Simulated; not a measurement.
## NiRh: the effect of functional

NiRh:

```
Rh Ni
1.0
     1.28730    0.74322    4.02777
    -1.28730    0.74322    4.02777
     0.00000   -1.48645    4.02777
Rh Ni
1 1
Direct
  0.50000 0.50000 0.50000
  0.00000 0.00000 0.00000
```

The cell comes from a database or a generator and needn't be the stable form of this composition.

The cell isn't the ideal one: volume scaled by 0.94.

Alike in all runs:

- Program: an electronic-structure code
- Task: single point
- Potentials or basis: all-electron LAPW, scalar-relativistic
- Cutoff: 315 eV (chosen from the basis error)
- Basis error allowed: 0.001 eV/atom
- k mesh: 12 × 12 × 12
- Occupations: fermi-dirac, width 0.05 eV
- Spin: collinear spin, ferromagnetic start
- Starting moments: [0.6, 1.0] μB

Task: One run gave: pressure 13.8 GPa; moment 0.00 μB. Which functional did it use?
A. r2SCAN
B. LDA
C. PBEsol

Result: C.

```csv
functional,pressure (GPa),moment (μB)
LDA,6.3,0.00
PBEsol,13.8,0.00
r2SCAN,22.1,1.56
```

Caveats: the starting moments weren't kept (some runs).

Wall-clock times with 2 atoms in the input: LDA single point, 86 s; PBEsol single point, 1.7 min; r2SCAN single point, 2.4 min. They ran on 2 threads of Arm Neoverse V1. Each time covers all that its run computed. The hosts were shared, and the program was a development build.
